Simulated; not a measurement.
# Hf2TaN3: from a guess to a relaxed structure, part 3 of 3

The task: take a trial cell of Hf2TaN3 to zero force and stress.

DFT PBE, scalar-relativistic, plane waves, PAW. The steps go on from the part before.

### 6 Relaxation on the finer mesh

The end of the coarse run is made exact in the group found at a tolerance of 0.06 Å and reduced to its primitive cell.

File input.yaml:

```yaml
crystal:
  lattice:
    - [2.7938529031, 1.6130317257, 3.0100560389]
    - [-2.7938529031, 1.6130317257, 3.0100560389]
    - [0.0, -3.2260634514, 3.0100560389]
  atoms:
    - { symbol: Hf, position: [0.1842361556, 0.1842361556, 0.1842361556] }
    - { symbol: Hf, position: [0.8157638444, 0.8157638444, 0.8157638444] }
    - { symbol: Ta, position: [0.5, 0.5, 0.5] }
    - { symbol: "N", position: [0.0, 0.5, 0.5] }
    - { symbol: "N", position: [0.5, 0.0, 0.5] }
    - { symbol: "N", position: [0.5, 0.5, 0.0] }
basis:
  ecutwfc: 420
kpoints:
  mp_grid: { grid: [12, 12, 12] }
hamiltonian:
  xc: pbe
scf:
  occupations: { method: gaussian, width: 0.1 }
output:
  forces: true
  stress: true
  eigenvalues: true
  write_density: true
  write_potential: true
  elf: true
  volumetric_format: npy
relax:
  adjacent_minimum: "off"
  f_tol: 0.01
  max_steps: 80
  cell: { stress_tol: 0.05 }
```

On the command line:

```bash
dft run input.yaml --threads 1 --pin off --max-ram 2560MiB --backend cpu --events-out ev --progress --plain --runs-dir out
```

What it wrote:

```text
Warning: RAYON_NUM_THREADS=1 ignored (pool sized by the plan → 1); use --threads N
Engine: dft, x86_64-unknown-linux-gnu
Pseudopotentials: kind: paw
Pseudopotential: Hf, paw, valence charge 26, recommended cutoff 420 eV (normal), Hf.paw
Pseudopotential: Ta, paw, valence charge 13, recommended cutoff 420 eV (normal), Ta.paw
Pseudopotential: N, paw, valence charge 5, recommended cutoff 420 eV (normal), N.paw
Functional definition: PBE
  parameter kappa = 0.804
  parameter beta = 0.06672455060314922
  exchange = pbe_x(kappa = kappa, mu = beta*pi^2/3)
  correlation = pbe_c(beta = beta)
Crystal: 6 atoms, lattice volume = 81.390 Å³
Basis set: ecut = 420 eV, 1571 PW (Γ), exchange–correlation on 60×60×60 points (8 copies of the dense FFT grid, shifted against one another)
Bands: 48, of which v1, the nominal top of the filled ones, is band 40 counted from 1 (39 counted from 0)
Symmetry: 12 space group operations
Space group: R-3m (ITA 166), of the structure as read, at distance tolerance 4.3e-5 Å
k-points: 189 of 1728
Non-local potential: Hf, projectors of the file, l = 0: 3, l = 1: 2, l = 2: 2, l = 3: 3
Non-local potential: Ta, projectors of the file, l = 0: 3, l = 1: 2, l = 2: 2, l = 3: 1
Non-local potential: N, projectors of the file, l = 0: 2, l = 1: 2, l = 2: 1
PAW form: soft (Blöchl's): semilocal exchange-correlation on the pseudo side does not see the compensation charge
PAW one-centre angular grid: Hf, 590 points (default); XC on 64 Gauss nodes
PAW one-centre angular grid: Ta, 590 points (default); XC on 64 Gauss nodes
PAW one-centre angular grid: N, 110 points (default); XC on 64 Gauss nodes
Initial density: superposition of atomic densities (neutral atoms: chi_scale 0, normalization atom), corrected by the library's trained network
Initial wavefunctions: pseudopotential atomic-orbital guess
Functional: x = pbe(κ = 0.804, μ = 0.2195149727645171), c = pbe(β = 0.06672455060314922)
SCF iter   1: F=—  HF=-42530.573365 eV  |F-HF|=—  |Δ(HF+E_count)|=         —  Δρ=9.02e-3  dr2=1.05e-1  ethr=1.77e-3  ⟨swp⟩=4.5  Hψ=34757  notcnv=0
preconditioner: auto → Kerker (q_TF=auto, 2.720 Å⁻¹)  [metal: Δε(μ)=0.002 eV  Ē_g=15.453 eV  σ=0.100 eV  W_gap=0.01  n_scr=26 (ndim 8)  ℏωp=33.9 eV  f_vac=0.000  D(μ)=2.85/eV (n_scr^D=20)]
SCF iter   2: F=—  HF=-42530.560505 eV  |F-HF|=—  |Δ(HF+E_count)|=   1.29e-2  Δρ=4.72e-3  dr2=1.90e-2  ethr=1.32e-4  ⟨swp⟩=1.0  Hψ=10585  notcnv=0  defer=1
SCF iter   3: F=—  HF=-42530.558731 eV  |F-HF|=—  |Δ(HF+E_count)|=   1.77e-3  Δρ=1.63e-3  dr2=2.67e-3  ethr=2.37e-5  ⟨swp⟩=3.0  Hψ=16132  notcnv=0  defer=1
SCF iter   4: F=—  HF=-42530.558461 eV  |F-HF|=—  |Δ(HF+E_count)|=   2.70e-4  Δρ=6.37e-4  dr2=3.51e-4  ethr=3.33e-6  ⟨swp⟩=2.0  Hψ=13506  notcnv=0  defer=1
SCF iter   5: F=—  HF=-42530.558264 eV  |F-HF|=—  |Δ(HF+E_count)|=   1.98e-4  Δρ=2.83e-4  dr2=4.55e-5  ethr=4.39e-7  ⟨swp⟩=2.0  Hψ=16114  notcnv=0  defer=1
SCF iter   6: F=—  HF=-42530.558316 eV  |F-HF|=—  |Δ(HF+E_count)|=   5.25e-5  Δρ=1.15e-4  dr2=8.47e-6  ethr=5.68e-8  ⟨swp⟩=2.0  Hψ=13443  notcnv=0  defer=6
SCF iter   7: F=—  HF=-42530.558316 eV  |F-HF|=—  |Δ(HF+E_count)|=   2.72e-8  Δρ=2.63e-5  dr2=4.20e-7  ethr=1.06e-8  ⟨swp⟩=2.0  Hψ=14330  notcnv=0  defer=8
SCF iter   8: F=-42530.558316 eV  HF=-42530.558316 eV  |F-HF|=1.12e-8  |Δ(HF+E_count)|=   1.46e-7  Δρ=6.59e-6  dr2=2.80e-8  ethr=1.25e-10  ⟨swp⟩=13.0  Hψ=67970  notcnv=0
SCF 1 converged in 8 iterations: F = -42530.558316 eV  dr2 = 2.80e-8
  Residual-converged pass: ⟨swp⟩=1.0  Hψ=9829  notcnv=0  max |occ|·‖R‖ = 7.1e-9 eV (tolerance 1.0e-8 eV)  dr2=2.80e-8  dr2_onsite=3.26e-8  max |Δocc| = 6.5e-11
relax step   1: F+E_penalty+E_count = -42530.55831630 eV  Δ(F+E_penalty+E_count) = +0.000e0 eV  max|allowed force component| = 2.902e-3 eV/Å  Δτ_max = 0.0000 Å  P = -0.090 GPa  Ω = 81.390 Å³  (8 SCF iters, dr2 threshold 1.00e-7 eV, accepted)
Crystal: 6 atoms, lattice volume = 81.320 Å³
Initial density: handed on by an earlier stage of this run
Initial wavefunctions: those handed on with the density
iter 1 solved again at ethr=1.49e-7 eV; its pass at ethr=3.10e-3 eV (dr2=1.19e-4 eV) is discarded
SCF iter   1: F=—  HF=-42530.558485 eV  |F-HF|=—  |Δ(HF+E_count)|=         —  Δρ=3.23e-4  dr2=1.23e-4  ethr=1.49e-7  ⟨swp⟩=2.0  Hψ=39239  notcnv=0
preconditioner: auto → Kerker (q_TF=auto, 2.721 Å⁻¹)  [metal: Δε(μ)=0.018 eV  Ē_g=15.441 eV  σ=0.100 eV  W_gap=0.10  n_scr=26 (ndim 8)  ℏωp=34.0 eV  f_vac=0.000  D(μ)=2.95/eV (n_scr^D=20)]
SCF iter   2: F=—  HF=-42530.558468 eV  |F-HF|=—  |Δ(HF+E_count)|=   1.73e-5  Δρ=1.70e-4  dr2=3.42e-5  ethr=1.49e-7  ⟨swp⟩=1.3  Hψ=9149  notcnv=0
SCF iter   3: F=—  HF=-42530.558507 eV  |F-HF|=—  |Δ(HF+E_count)|=   3.88e-5  Δρ=5.12e-5  dr2=2.86e-6  ethr=4.28e-8  ⟨swp⟩=2.0  Hψ=10646  notcnv=0
SCF iter   4: F=—  HF=-42530.558506 eV  |F-HF|=—  |Δ(HF+E_count)|=   6.75e-7  Δρ=1.59e-5  dr2=2.63e-7  ethr=3.57e-9  ⟨swp⟩=2.0  Hψ=14363  notcnv=0
SCF iter   5: F=-42530.558506 eV  HF=-42530.558506 eV  |F-HF|=1.74e-8  |Δ(HF+E_count)|=   4.77e-8  Δρ=6.84e-6  dr2=2.57e-8  ethr=8.62e-11  ⟨swp⟩=8.0  Hψ=62186  notcnv=0
SCF 2 converged in 5 iterations: F = -42530.558506 eV  dr2 = 2.57e-8
relax step   2: F+E_penalty+E_count = -42530.55850613 eV  Δ(F+E_penalty+E_count) = -1.898e-4 eV  max|allowed force component| = 2.563e-3 eV/Å  Δτ_max = 0.0011 Å  P = +0.067 GPa  Ω = 81.320 Å³  energy of the carried Pulay correction = +1.751e-4 eV  (5 SCF iters, dr2 threshold 6.89e-8 eV, accepted)
Crystal: 6 atoms, lattice volume = 81.353 Å³
iter 1 solved again at ethr=1.19e-8 eV; its pass at ethr=3.10e-3 eV (dr2=9.52e-6 eV) is discarded
SCF iter   1: F=—  HF=-42530.558385 eV  |F-HF|=—  |Δ(HF+E_count)|=         —  Δρ=9.88e-5  dr2=9.62e-6  ethr=1.19e-8  ⟨swp⟩=2.0  Hψ=39238  notcnv=0
preconditioner: auto → Kerker (q_TF=auto, 2.721 Å⁻¹)  [metal: Δε(μ)=0.018 eV  Ē_g=15.440 eV  σ=0.100 eV  W_gap=0.10  n_scr=26 (ndim 8)  ℏωp=33.9 eV  f_vac=0.000  D(μ)=2.95/eV (n_scr^D=20)]
SCF iter   2: F=—  HF=-42530.558433 eV  |F-HF|=—  |Δ(HF+E_count)|=   4.78e-5  Δρ=4.99e-5  dr2=2.26e-6  ethr=1.19e-8  ⟨swp⟩=2.0  Hψ=9963  notcnv=0
SCF iter   3: F=—  HF=-42530.558433 eV  |F-HF|=—  |Δ(HF+E_count)|=   5.26e-7  Δρ=1.43e-5  dr2=2.00e-7  ethr=2.83e-9  ⟨swp⟩=2.1  Hψ=11002  notcnv=0
SCF iter   4: F=-42530.558433 eV  HF=-42530.558433 eV  |F-HF|=1.23e-8  |Δ(HF+E_count)|=   5.31e-8  Δρ=3.91e-6  dr2=1.43e-8  ethr=3.10e-11  ⟨swp⟩=6.9  Hψ=63450  notcnv=0
SCF 3 converged in 4 iterations: F = -42530.558433 eV  dr2 = 1.43e-8
relax step   3: F+E_penalty+E_count = -42530.55843257 eV  Δ(F+E_penalty+E_count) = +7.357e-5 eV  max|allowed force component| = 5.362e-4 eV/Å  Δτ_max = 0.0004 Å  P = -0.001 GPa  Ω = 81.353 Å³  energy of the carried Pulay correction = +9.424e-5 eV  (4 SCF iters, dr2 threshold 2.48e-8 eV, accepted)
Initial wavefunctions: pseudopotential atomic-orbital guess (no wavefunctions were taken with the density)
iter 1 solved again at ethr=2.23e-8 eV; its pass at ethr=3.10e-3 eV (dr2=1.78e-5 eV) is discarded
SCF iter   1: F=—  HF=-42530.558300 eV  |F-HF|=—  |Δ(HF+E_count)|=         —  Δρ=5.58e-6  dr2=1.44e-8  ethr=2.23e-8  ⟨swp⟩=3.1  Hψ=60364  notcnv=0
SCF iter   2: F=—  HF=-42530.558349 eV  |F-HF|=—  |Δ(HF+E_count)|=   4.91e-5  Δρ=3.37e-6  dr2=9.95e-9  ethr=1.80e-11  ⟨swp⟩=3.0  Hψ=20102  notcnv=0
SCF iter   3: F=—  HF=-42530.558349 eV  |F-HF|=—  |Δ(HF+E_count)|=  4.07e-10  Δρ=2.15e-6  dr2=3.81e-9  ethr=1.24e-11  ⟨swp⟩=2.7  Hψ=15267  notcnv=0
SCF iter   4: F=—  HF=-42530.558349 eV  |F-HF|=—  |Δ(HF+E_count)|=  2.18e-10  Δρ=1.18e-6  dr2=9.45e-10  ethr=4.77e-12  ⟨swp⟩=2.7  Hψ=15422  notcnv=0
SCF iter   5: F=—  HF=-42530.558349 eV  |F-HF|=—  |Δ(HF+E_count)|=  2.91e-11  Δρ=5.44e-7  dr2=8.79e-11  ethr=1.18e-12  ⟨swp⟩=2.0  Hψ=11052  notcnv=0
SCF iter   6: F=-42530.558349 eV  HF=-42530.558349 eV  |F-HF|=2.18e-11  |Δ(HF+E_count)|=  6.55e-11  Δρ=1.91e-7  dr2=1.76e-11  ethr=1.00e-12  ⟨swp⟩=6.1  Hψ=45238  notcnv=0
SCF 4 converged in 6 iterations: F = -42530.558349 eV  dr2 = 1.76e-11
relax step   4: F+E_penalty+E_count = -42530.55834868 eV  Δ(F+E_penalty+E_count) = +8.389e-5 eV  max|allowed force component| = 6.017e-4 eV/Å  Δτ_max = 0.0000 Å  P = -0.003 GPa  Ω = 81.353 Å³  stress off target by 3.99e-3 GPa  SCF on the basis re-selected at this cell (its energy is not comparable with the rows above)  (6 SCF iters)
basis re-selected at this cell: Δ(F+E_penalty+E_count) = +8.389e-5 eV, ΔP = -0.002 GPa vs the last step (what re-selecting the basis moved, of the pressure what is left beyond the Pulay correction that the steps carried, after the strain that the cell walked since its last selection, with what the two solves' SCF thresholds leave and, on support functions, any second-order correction that the steps lacked; it is no measure of the basis error at this ecutwfc). This SCF's stress stands 3.99e-3 GPa from its target on what of the cell is left free (relax.cell.stress_tol is 5.00e-2 GPa) and its largest allowed force component is 6.02e-4 eV/Å (relax.f_tol is 1.00e-2 eV/Å): within both
SCF converged after 6 iterations
Free energy (F): -42530.558349 eV
Harris-Foulkes:  -42530.558349 eV  (|F-HF|=2.18e-11)
Internal energy: -42530.543581 eV  (E = F + TS)
E sigma→0 (E₀):  -42530.550965 eV
Entropy (-TS):   -0.014768 eV (-2.461 meV/atom)
Fermi energy:    18.401257 eV
--- Per-component energies (eV) ---
  E_band       = -41.682278
  E_kinetic    = 1604.615670
  E_local      = -12108.711540  (includes V_loc(G=0)·N_el)
  E_nonlocal   = -2336.029844
  E_hartree    = 5544.594881
  E_xc         = -999.158210
  E_vxc        = -966.245659  (∫ρ·V_xc dr)
  E_paw        = -22633.224431  (= ΣΔE_a)
  E_vpaw       = 2675.498959  (= ΣTr[D̂ρ^β])
  E_aug_tail   = 0.000436  (compensation charges beyond the density's cutoff)
  E_ewald      = -11602.630543
  E_smearing   = -0.014768  (= −TS)
  E_closure    = 0.000000  (closes the sum)
  Σ components = -42530.558349   (vs F -42530.558349, Δ=0.00e0)
--- Forces (eV/Å), atoms counted from 1 ---
  atom   1  Hf    -0.00000000    -0.00000000    -0.00060171
  atom   2  Hf     0.00000000     0.00000000     0.00060171
  atom   3  Ta     0.00000000     0.00000000    -0.00000000
  atom   4  N      0.00000000     0.00000000    -0.00000000
  atom   5  N      0.00000000     0.00000000    -0.00000000
  atom   6  N      0.00000000     0.00000000     0.00000000
  max |Σ_I F_I| component: 1.26e-17 eV/Å
--- Stress (GPa, compression-positive) ---
       -0.003988       0.000000      -0.000000
       -0.000000      -0.003988       0.000000
       -0.000000       0.000000      -0.000952
  P = ⅓ Tr σ = -0.0030 GPa (-0.030 kbar)
--- Band table (eV; the first three rows and the last of 189) ---
  k-point 0: bands = ["-50.4496", "-44.2082", "-44.1801", "-17.0245", "-17.0236", "-17.0236", "-13.1531", "-13.1531", "-12.9839", "-12.9093", "-12.9093", "-12.8318", "1.9765", "3.3389", "3.3389", "5.7980", "5.8120", "5.8263", "5.8416", "5.8475", "5.8475", "5.8946", "5.8946", "5.9014", "5.9014", "5.9146", "5.9194", "5.9882", "5.9882", "12.2573", "12.2573", "12.8496", "13.2576", "13.2576", "14.9173", "15.0581", "16.2981", "16.2981", "16.4933", "17.4586", "17.4586", "17.6629", "18.3347", "18.3347", "21.5662", "21.5662", "21.7973", "22.2530"]
  k-point 1: bands = ["-50.4496", "-44.2079", "-44.1804", "-17.0258", "-17.0240", "-17.0236", "-13.1520", "-13.1495", "-12.9818", "-12.9141", "-12.9101", "-12.8344", "2.0174", "3.3320", "3.3535", "5.7987", "5.8120", "5.8262", "5.8409", "5.8480", "5.8484", "5.8942", "5.8944", "5.9013", "5.9013", "5.9145", "5.9197", "5.9852", "5.9869", "12.2675", "12.2914", "12.8178", "13.1969", "13.2779", "14.6208", "15.2672", "16.0026", "16.0815", "16.3092", "17.5313", "17.7506", "17.8760", "18.4441", "18.5457", "21.5097", "21.5318", "21.7214", "22.2816"]
  k-point 2: bands = ["-50.4496", "-44.2068", "-44.1815", "-17.0300", "-17.0243", "-17.0235", "-13.1488", "-13.1399", "-12.9757", "-12.9270", "-12.9121", "-12.8421", "2.1324", "3.3132", "3.3929", "5.8006", "5.8119", "5.8260", "5.8388", "5.8495", "5.8511", "5.8930", "5.8940", "5.9009", "5.9010", "5.9140", "5.9206", "5.9774", "5.9827", "12.2363", "12.3893", "12.7835", "13.0666", "13.3354", "14.1673", "15.2000", "15.5505", "15.7500", "16.1149", "17.7107", "18.2721", "18.2729", "18.7016", "19.0386", "21.2255", "21.3665", "21.7316", "22.3413"]
  k-point 188: bands = ["-50.4492", "-44.2023", "-44.1854", "-17.0660", "-17.0440", "-17.0440", "-13.1464", "-13.1464", "-12.9967", "-12.9216", "-12.9216", "-12.8342", "3.5242", "3.8016", "3.8016", "5.7877", "5.8071", "5.8385", "5.8506", "5.8506", "5.8516", "5.8800", "5.8800", "5.8926", "5.8926", "5.9247", "5.9524", "5.9650", "5.9650", "10.2241", "11.1680", "12.1066", "12.1066", "12.8035", "12.8035", "14.1269", "14.1269", "17.0343", "17.1047", "18.8539", "18.8539", "19.7519", "19.7519", "20.8397", "21.3917", "21.8444", "21.8444", "21.9212"]
--- Relaxed structure (3 steps of the walk, 3 accepted, 1 SCFs on fresh bases) ---
  F+E_penalty+E_count = -42530.55834868 eV   max|allowed force component| = 6.017e-4 eV/Å   (the final SCF, on the basis selected at the relaxed cell)
  cell:  # Å, volume = 81.3527 Å³
    - [2.7940809017035764, 1.6131633607361522, 3.0081756452864528]
    - [-2.7940809017035764, 1.6131633607361522, 3.0081756452864528]
    - [3.013329475446343e-33, -3.226326721472305, 3.0081756452864528]
  atoms:
    - { symbol: Hf, position: [0.1841593999144204, 0.1841593999144204, 0.18415939991442037] }
    - { symbol: Hf, position: [0.8158406000855798, 0.8158406000855798, 0.8158406000855797] }
    - { symbol: Ta, position: [0.5000000000000001, 0.5000000000000001, 0.5] }
    - { symbol: N, position: [5.551115123125783e-17, 0.5, 0.5] }
    - { symbol: N, position: [0.5, 5.551115123125783e-17, 0.5] }
    - { symbol: N, position: [0.5000000000000001, 0.5000000000000001, 0.0] }
```

It took 95 s on 1 thread of Intel Xeon 6975P-C (Granite Rapids), shared host; peak memory 0.82 GiB.

Step by step:

| step | energy from step 1 (eV/cell) | largest force component (eV/Å) | pressure (GPa) | volume (Å³) |
| --- | --- | --- | --- | --- |
| 1 | 0.0000 | 0.0029 | -0.09 | 81.39 |
| 2 | -0.0002 | 0.0026 | 0.07 | 81.32 |
| 3 | -0.0001 | 0.0005 | 0.00 | 81.35 |
| 4 | 0.0000 | 0.0006 | 0.00 | 81.35 |

Step 1 is the start. Step 4 repeats the geometry before it on a plane-wave basis chosen anew for that cell, so its energy need not be comparable with the rows above.

Lengths and angles in the start's conventional setting:

|  | before | after | change |
| --- | --- | --- | --- |
| a (Å) | 5.588 | 5.588 | 0.0 % |
| b (Å) | 5.588 | 5.588 | 0.0 % |
| c (Å) | 9.030 | 9.025 | -0.1 % |
| volume (Å³/atom) | 13.57 | 13.56 | 0.0 % |
| shortest distance (Å) | 2.101 | 2.101 | 0.0 % |
| space group (0.01 Å) | R-3m | R-3m | same |

Forces and stress were held to the start's 12 operations: a distortion of lower symmetry was not tested.

Axes a, b and c in the maps are those of this run's conventional cell (a, b, c = 5.588, 5.588, 9.025 Å).

Density in a lattice plane of the grid's cell (edges 5.59 and 9.02 Å, at 0.000 of the third edge), which holds Hf and Ta and N.

Values in e/Å³, 12 rows by 8 columns:
```
 1.26  0.30  0.12  0.37  0.98  0.37  0.12  0.30
31.83  4.37  0.17  0.16  0.19  0.16  0.17  4.37
 7.82  1.25  0.31  0.17  0.11  0.17  0.31  1.25
 0.31  0.41  0.67  0.25  0.09  0.25  0.67  0.41
 2.14  0.58  0.31  0.17  0.11  0.17  0.31  0.58
 3.12  2.53  0.21  0.14  0.14  0.14  0.21  2.53
 2.14  0.58  0.31  0.17  0.11  0.17  0.31  0.58
 0.31  0.41  0.67  0.25  0.09  0.25  0.67  0.41
 7.82  1.25  0.31  0.17  0.11  0.17  0.31  1.25
31.83  4.37  0.17  0.16  0.19  0.16  0.17  4.37
 1.26  0.30  0.12  0.37  0.98  0.37  0.12  0.30
 0.17  0.11  0.11  1.03  3.57  1.03  0.11  0.11
```
Columns run along the first of these edges and rows up along the second, over one cell in 8 and 12 even steps from the bottom left corner. Atoms in the plane (fractional): Hf at (1.00, 0.18), Hf at (1.00, 0.82), Ta at (0.00, 0.50), N at (0.50, 0.00).

ELF in the same plane.

Ten even steps from '0' (0.07) to '9' (0.84):
```
21013797973101
75102467642015
99502322232059
99512322232159
97135421245317
21378510158731
12588620268852
42156410146512
78313321233138
06613321233166
78313321233138
42156410146512
12588620268852
21378510158731
97135421245317
99512322232159
99502322232059
75102467642015
21013797973101
55313860683135
```
Columns run along the first of these edges and rows up along the second, over one cell in 14 and 20 even steps from the bottom left corner. Atoms in the plane (fractional): Hf at (1.00, 0.18), Hf at (1.00, 0.82), Ta at (0.00, 0.50), N at (0.50, 0.00).

Both are smooth fields of the valence electrons: close to the nuclei they are not physical.

The highest ELF values outside the cores: 0.85 in the shell around N, 0.7 Å from N; 0.53 between the atoms, 1.7 Å from Hf.

### 7 Summary of results

What follows sums up all 3 parts. Changes of volume or cell count from the first structure of part 1.

| quantity | value |
| --- | --- |
| symmetry at the end (tolerance 0.05 Å) | space group R-3m (No. 166) |
| conventional cell | a = 5.588 Å, b = 5.588 Å, c = 9.025 Å, α = 90.00°, β = 90.00°, γ = 120.00° |
| volume | 13.56 Å³/atom |
| energy over the elements (uncorrected; H, N, O, F and Cl as molecules) | -0.59 eV/atom |
| gap on the mesh | none (metal) |

The space group R-3m (No. 166) is kept, and the volume per atom shrinks by 11.4 % from the first guess. It lies below the elements, which doesn't yet make it stable: competing phases were not computed in this session. No finished test with a distortion of lower symmetry is shown, so the end may be a saddle point. Unless an input says otherwise, spin-orbit coupling is left out for Hf, Ta. Other magnetic orders were not searched.
